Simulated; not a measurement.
**C4H12AlN: one molecule under many settings**

Aim: run C4H12AlN under a spread of inputs, and see what each costs and gives.

The runs use an electronic-structure code, Gaussian basis; the settings change from run to run.

1 further run of the same task is left out (it didn't finish).

**1. The molecule**

An earlier PBE0-D4 in a triple-zeta def2 set relaxation fixed the geometry.

SMILES `CC[N]([AlH2])CC`, 18 atoms, charge 0, spin multiplicity 1.

Atoms are counted from 1 here; the program's logs count them from 0.

Bond lengths: C1–C2 1.513 Å, C1–H7 1.092 Å, C1–H8 1.093 Å, C1–H9 1.093 Å, C2–N3 1.448 Å, C2–H10 1.099 Å, C2–H11 1.102 Å, N3–Al4 1.779 Å, N3–C5 1.454 Å, Al4–H12 1.582 Å, Al4–H13 1.585 Å, C5–C6 1.522 Å, C5–H14 1.101 Å, C5–H15 1.095 Å, C6–H16 1.093 Å, C6–H17 1.092 Å, C6–H18 1.093 Å. Angles: C2–C1–H7 110.0°, C2–C1–H8 111.7°, C2–C1–H9 111.5°, H7–C1–H8 107.9°, H7–C1–H9 108.0°, H8–C1–H9 107.7°, C1–C2–N3 114.0°, C1–C2–H10 108.5°, C1–C2–H11 109.0°, N3–C2–H10 110.5°, N3–C2–H11 108.8°, H10–C2–H11 105.7°, C2–N3–Al4 128.6°, C2–N3–C5 112.7°, Al4–N3–C5 118.7°, N3–Al4–H12 122.5°, N3–Al4–H13 114.6°, H12–Al4–H13 122.9° and more.

**2. CCSD/def2-mTZVP**

Options: correlated electrons set to all, 4 DIIS vectors.

File in.yaml:

```yaml
crystal:
  periodic: [false, false, false]
  atoms:
    - {symbol: C, position_ang: [-1.883119, -1.411183, -0.037246]}
    - {symbol: C, position_ang: [-1.149379, -0.104079, 0.165878]}
    - {symbol: N, position_ang: [0.192888, -0.092054, -0.376212]}
    - {symbol: Al, position_ang: [1.107421, -1.433045, -1.105180]}
    - {symbol: C, position_ang: [0.817739, 1.218909, -0.297358]}
    - {symbol: C, position_ang: [1.180502, 1.664204, 1.111860]}
    - {symbol: H, position_ang: [-2.892973, -1.339583, 0.372112]}
    - {symbol: H, position_ang: [-1.376786, -2.240305, 0.462843]}
    - {symbol: H, position_ang: [-1.966017, -1.662964, -1.098052]}
    - {symbol: H, position_ang: [-1.132820, 0.123085, 1.240968]}
    - {symbol: H, position_ang: [-1.727439, 0.708873, -0.301547]}
    - {symbol: H, position_ang: [0.529143, -2.902258, -1.202876]}
    - {symbol: H, position_ang: [2.546289, -1.037717, -1.640514]}
    - {symbol: H, position_ang: [0.150694, 1.967029, -0.752301]}
    - {symbol: H, position_ang: [1.727697, 1.206950, -0.905701]}
    - {symbol: H, position_ang: [1.672534, 2.639882, 1.086596]}
    - {symbol: H, position_ang: [0.301245, 1.756432, 1.752477]}
    - {symbol: H, position_ang: [1.864683, 0.949126, 1.575953]}
basis:
  gaussian: {orbitals: def2-mTZVP}
hamiltonian: {xc: {name: HF}}
correlation: {method: ccsd, electrons: all, diis_vectors: 4}
```

Launch:

```bash
> dft run in.yaml --threads 4 --pin off --events-out ev --progress --plain --max-ram 11315MiB
```

Output:

```text
Functional definition: HF
  name "HF"
  cite "Fock, Z. Phys. 61, 126 (1930) doi:10.1007/BF01340294"
  parent pbe
  exchange = exact_x
  correlation = 0
1488 factors; integrals over basis functions are off by at most 1.0e-3 eV
mean field evaluation 1: about -12372.2279 eV, gradient 4.4e1 eV
mean field evaluation 2: about -12372.5324 eV, gradient 4.5e1 eV
mean field evaluation 4: about -12377.8889 eV, gradient 6.1e0 eV
mean field evaluation 8: about -12377.9977 eV, gradient 2.7e-1 eV
mean field evaluation 16: about -12377.6287 eV, gradient 1.6e0 eV
mean field -12377.99803143 eV, -454.8830375467 hartree, gradient 7.8e-6 eV, S^2 0.000000; 0 other end points of the search recorded, 0 dependent functions left out
reference -12377.99803143 eV, -454.8830375467 hartree; 28, 28 occupied and 125, 125 virtual orbitals, 1488 factors
second order -25.48074845 eV of doubles, -0.00000000 eV of singles
cycle   1  -26.53175125 eV  change    -1.1e0 eV  update   1.2e-1
cycle   2  -27.30280918 eV  change   -7.7e-1 eV  update   3.6e-2
cycle   3  -27.44993208 eV  change   -1.5e-1 eV  update   2.0e-2
cycle   4  -27.44326435 eV  change    6.7e-3 eV  update   6.4e-3
cycle   5  -27.44403335 eV  change   -7.7e-4 eV  update   3.8e-3
cycle   6  -27.44257294 eV  change    1.5e-3 eV  update   1.2e-3
cycle   7  -27.44284708 eV  change   -2.7e-4 eV  update   5.1e-4
cycle   8  -27.44330271 eV  change   -4.6e-4 eV  update   1.5e-4
cycle   9  -27.44349021 eV  change   -1.9e-4 eV  update   4.5e-5
cycle  10  -27.44357323 eV  change   -8.3e-5 eV  update   1.9e-5
cycle  11  -27.44359737 eV  change   -2.4e-5 eV  update   6.7e-6
Total energy: -12405.44162880 eV, -455.8915711481 hartree
```

Run time: 39 s. Hardware: 4 threads of Arm Neoverse V2, shared host; peak memory 1.8 GiB.

T1 0.011.

**3. PBE-QIDH/def2-mTZVP**

Set apart from the defaults: multiplicity 3, atoms shaken by 0.08 Å, density fitting with cc-pVTZ-jkfit, high accuracy.

File in.yaml:

```yaml
crystal:
  periodic: [false, false, false]
  atoms:
    - {symbol: C, position_ang: [-1.828140, -1.341070, 0.016112]}
    - {symbol: C, position_ang: [-1.159393, -0.233206, 0.135112]}
    - {symbol: N, position_ang: [0.170280, -0.052107, -0.360053]}
    - {symbol: Al, position_ang: [1.089779, -1.379118, -1.091774]}
    - {symbol: C, position_ang: [0.930970, 1.271533, -0.302324]}
    - {symbol: C, position_ang: [1.221870, 1.625408, 1.268633]}
    - {symbol: H, position_ang: [-2.914843, -1.476158, 0.451222]}
    - {symbol: H, position_ang: [-1.270284, -2.201396, 0.482371]}
    - {symbol: H, position_ang: [-2.088157, -1.720852, -1.192110]}
    - {symbol: H, position_ang: [-1.177640, 0.057343, 1.155527]}
    - {symbol: H, position_ang: [-1.838558, 0.682162, -0.240289]}
    - {symbol: H, position_ang: [0.541536, -2.931281, -1.113813]}
    - {symbol: H, position_ang: [2.570207, -1.068783, -1.640097]}
    - {symbol: H, position_ang: [0.061415, 1.965049, -0.806614]}
    - {symbol: H, position_ang: [1.819019, 1.371026, -0.838243]}
    - {symbol: H, position_ang: [1.799960, 2.536142, 1.105114]}
    - {symbol: H, position_ang: [0.259181, 1.685391, 1.880356]}
    - {symbol: H, position_ang: [1.817136, 0.935811, 1.559938]}
basis:
  gaussian: {orbitals: def2-mTZVP, fitting: {mean_field: cc-pVTZ-jkfit}}
magnetization: {spin_polarized: true, initial_magnetization: 2}
hamiltonian: {xc: {name: PBE-QIDH}}
accuracy: high
```

Same command.

Output, shortened:

```text
Functional definition: PBE-QIDH
  name "PBE-QIDH"
  cite "Brémond, Sancho-García, Pérez-Jiménez & Adamo, J. Chem. Phys. 141, 031101 (2014) doi:10.1063/1.4890314"
  cite "Perdew, Burke & Ernzerhof, Phys. Rev. Lett. 77, 3865 (1996) doi:10.1103/PhysRevLett.77.3865"
[...]
876 factors; integrals over basis functions are off by at most 2.4e-1 eV
[...]
mean field -12401.58049347 eV, -455.7496770418 hartree, gradient 8.6e-8 eV, S^2 2.025286; 3 other end points of the search recorded, 0 dependent functions left out
10 core orbitals not correlated: weight in the atoms' cores, before any rotation towards them, 1.000 or more for the frozen orbitals, at most 0.000 for the correlated occupied ones
reference -12401.58049511 eV, -455.7496771023 hartree; 19, 17 occupied and 124, 126 virtual orbitals, 876 factors
second order -23.36015067 eV of doubles, -0.00000000 eV of singles
Total energy: -12409.36721200 eV, -456.0358336699 hartree
```

Wall time 14 s (4 threads of Arm Neoverse V2, shared host); peak memory 0.57 GiB.

⟨S²⟩ 2.025.

**4. wB97X/def2-TZVPD**

This run has charge +1, multiplicity 2, restricted open-shell orbitals, atoms shaken by 0.08 Å, density fitting with def2-universal-jkfit, the search for lower states set to full.

File in.yaml:

```yaml
crystal:
  periodic: [false, false, false]
  atoms:
    - {symbol: C, position_ang: [-1.886552, -1.446275, 0.076551]}
    - {symbol: C, position_ang: [-1.380946, 0.007584, 0.291324]}
    - {symbol: N, position_ang: [0.216861, -0.060012, -0.453170]}
    - {symbol: Al, position_ang: [1.046771, -1.460274, -1.155791]}
    - {symbol: C, position_ang: [0.742710, 1.230146, -0.186074]}
    - {symbol: C, position_ang: [1.180487, 1.561823, 1.140017]}
    - {symbol: H, position_ang: [-2.903636, -1.165457, 0.208494]}
    - {symbol: H, position_ang: [-1.420516, -2.244665, 0.368724]}
    - {symbol: H, position_ang: [-1.948605, -1.742675, -0.973175]}
    - {symbol: H, position_ang: [-1.097027, 0.252491, 1.274893]}
    - {symbol: H, position_ang: [-1.714133, 0.719754, -0.334884]}
    - {symbol: H, position_ang: [0.627232, -2.814029, -1.087656]}
    - {symbol: H, position_ang: [2.648175, -0.938643, -1.662601]}
    - {symbol: H, position_ang: [0.093692, 1.932473, -0.751798]}
    - {symbol: H, position_ang: [1.728421, 1.182501, -0.960892]}
    - {symbol: H, position_ang: [1.689133, 2.513773, 1.017408]}
    - {symbol: H, position_ang: [0.362158, 1.804348, 1.768235]}
    - {symbol: H, position_ang: [1.937208, 0.943513, 1.593122]}
basis:
  gaussian: {orbitals: def2-TZVPD, fitting: {mean_field: def2-universal-jkfit}}
total_charge: 1
magnetization: {spin_polarized: false, initial_magnetization: 1}
hamiltonian: {xc: {name: wB97X}}
scf: {lower_state_search: full}
output: {forces: true}
```

The command is unchanged.

Output, shortened:

```text
Functional definition: wB97X
  name "wB97X"
  cite "Chai & Head-Gordon, J. Chem. Phys. 128, 084106 (2008) doi:10.1063/1.2834918"
  cite "Becke, J. Chem. Phys. 107, 8554 (1997) doi:10.1063/1.475007"
[...]
  # The coefficients of nought are those of the uniform gas.
[...]
      + exact_x_lr(omega)
[...]
      + integral(e_c_pw_opposite_spin*poly(b97_u_opposite, 1, cos1, cos2, cos3, cos4))
721 factors; integrals over basis functions are off by at most 7.7e-1 eV
721 factors; integrals over basis functions are off by at most 9.9e-5 eV
[...]
mean field -12420.21866924 eV, -456.4346173681 hartree, gradient 5.3e-5 eV, S^2 0.750000; 10 other end points of the search recorded, 0 dependent functions left out
[...]
reference -12420.21862317 eV, -456.4346156748 hartree; 28, 27 occupied and 308, 309 virtual orbitals, 721 factors
Total energy: -12420.21862317 eV, -456.4346156748 hartree
[...]
Atom 8 at    -1.948605    -1.742675    -0.973175 Å, force     0.212345     0.907307    -0.697393 eV/Å
Atom 9 at    -1.097027     0.252491     1.274893 Å, force    -0.187505     0.527719     1.223165 eV/Å
Atom 10 at    -1.714133     0.719754    -0.334884 Å, force    -2.042855     2.489806    -1.696735 eV/Å
Atom 11 at     0.627232    -2.814029    -1.087656 Å, force    -1.217735    -2.480888     0.191055 eV/Å
Atom 12 at     2.648175    -0.938643    -1.662601 Å, force    -1.852613    -0.464137     0.479814 eV/Å
Atom 13 at     0.093692     1.932473    -0.751798 Å, force    -0.011686     0.069750     0.943505 eV/Å
Atom 14 at     1.728421     1.182501    -0.960892 Å, force    -2.067266     0.747642     2.201950 eV/Å
Atom 15 at     1.689133     2.513773     1.017408 Å, force     0.132540     0.273075     0.063833 eV/Å
Atom 16 at     0.362158     1.804348     1.768235 Å, force    -0.729468    -0.184224     1.093963 eV/Å
Atom 17 at     1.937208     0.943513     1.593122 Å, force    -0.111790    -0.713361     0.107128 eV/Å
Dipole moment:    -0.315360     0.161030    -0.022626 e Å
```

Wall time 2.6 min (4 threads of Arm Neoverse V2, shared host); peak memory 2 GiB.

Largest force 8.478 eV/Å.

**5. revPBE/def2-TZVPP**

Set apart from the defaults: a point charge of 0.50 e beside it, high accuracy.

File in.yaml:

```yaml
crystal:
  periodic: [false, false, false]
  atoms:
    - {symbol: C, position_ang: [-1.883119, -1.411183, -0.037246]}
    - {symbol: C, position_ang: [-1.149379, -0.104079, 0.165878]}
    - {symbol: N, position_ang: [0.192888, -0.092054, -0.376212]}
    - {symbol: Al, position_ang: [1.107421, -1.433045, -1.105180]}
    - {symbol: C, position_ang: [0.817739, 1.218909, -0.297358]}
    - {symbol: C, position_ang: [1.180502, 1.664204, 1.111860]}
    - {symbol: H, position_ang: [-2.892973, -1.339583, 0.372112]}
    - {symbol: H, position_ang: [-1.376786, -2.240305, 0.462843]}
    - {symbol: H, position_ang: [-1.966017, -1.662964, -1.098052]}
    - {symbol: H, position_ang: [-1.132820, 0.123085, 1.240968]}
    - {symbol: H, position_ang: [-1.727439, 0.708873, -0.301547]}
    - {symbol: H, position_ang: [0.529143, -2.902258, -1.202876]}
    - {symbol: H, position_ang: [2.546289, -1.037717, -1.640514]}
    - {symbol: H, position_ang: [0.150694, 1.967029, -0.752301]}
    - {symbol: H, position_ang: [1.727697, 1.206950, -0.905701]}
    - {symbol: H, position_ang: [1.672534, 2.639882, 1.086596]}
    - {symbol: H, position_ang: [0.301245, 1.756432, 1.752477]}
    - {symbol: H, position_ang: [1.864683, 0.949126, 1.575953]}
basis:
  gaussian: {orbitals: def2-TZVPP, point_charges: [{charge: 0.50, position_ang: [5.294, 0.449, -0.982]}]}
hamiltonian: {xc: {name: revPBE}}
accuracy: high
output: {forces: true}
```

Same command.

Output, shortened:

```text
Functional definition: revPBE
  name "revPBE"
  cite "Zhang & Yang, Phys. Rev. Lett. 80, 890 (1998) doi:10.1103/PhysRevLett.80.890"
  cite "Perdew, Burke & Ernzerhof, Phys. Rev. Lett. 77, 3865 (1996) doi:10.1103/PhysRevLett.77.3865"
[...]
6673 factors; integrals over basis functions are off by at most 6.2e-8 eV
[...]
mean field -12430.23019249 eV, -456.8025340614 hartree, gradient 9.6e-9 eV, S^2 0.000000; 0 other end points of the search recorded, 0 dependent functions left out
[...]
reference -12430.23019888 eV, -456.8025342964 hartree; 28, 28 occupied and 337, 337 virtual orbitals, 6673 factors
Total energy: -12430.23019888 eV, -456.8025342964 hartree
Atom 0 at    -1.883119    -1.411183    -0.037246 Å, force    -0.123173    -0.172632    -0.016973 eV/Å
Atom 1 at    -1.149379    -0.104079     0.165878 Å, force    -0.340724     0.053456     0.145708 eV/Å
[...]
Atom 8 at    -1.966017    -1.662964    -1.098052 Å, force    -0.052623    -0.065233    -0.222627 eV/Å
Atom 9 at    -1.132820     0.123085     1.240968 Å, force    -0.006443     0.051936     0.219914 eV/Å
Atom 10 at    -1.727439     0.708873    -0.301547 Å, force    -0.122059     0.179642    -0.091450 eV/Å
Atom 11 at     0.529143    -2.902258    -1.202876 Å, force     0.063559    -0.102195    -0.040818 eV/Å
Atom 12 at     2.546289    -1.037717    -1.640514 Å, force     0.345892     0.118603    -0.039557 eV/Å
Atom 13 at     0.150694     1.967029    -0.752301 Å, force    -0.107223     0.178547    -0.116103 eV/Å
Atom 14 at     1.727697     1.206950    -0.905701 Å, force     0.213903     0.025490    -0.196321 eV/Å
Atom 15 at     1.672534     2.639882     1.086596 Å, force     0.098358     0.248370     0.024476 eV/Å
Atom 16 at     0.301245     1.756432     1.752477 Å, force    -0.129962     0.039128     0.151104 eV/Å
Atom 17 at     1.864683     0.949126     1.575953 Å, force     0.148608    -0.165797     0.157214 eV/Å
Dipole moment:    -0.436392     0.162521     0.176521 e Å
```

Run time: 56 s. Hardware: 4 threads of Arm Neoverse V2, shared host; peak memory 4.5 GiB.

Largest force 0.475 eV/Å, dipole 2.39 D.

(Part 1 of 2 ends here.)
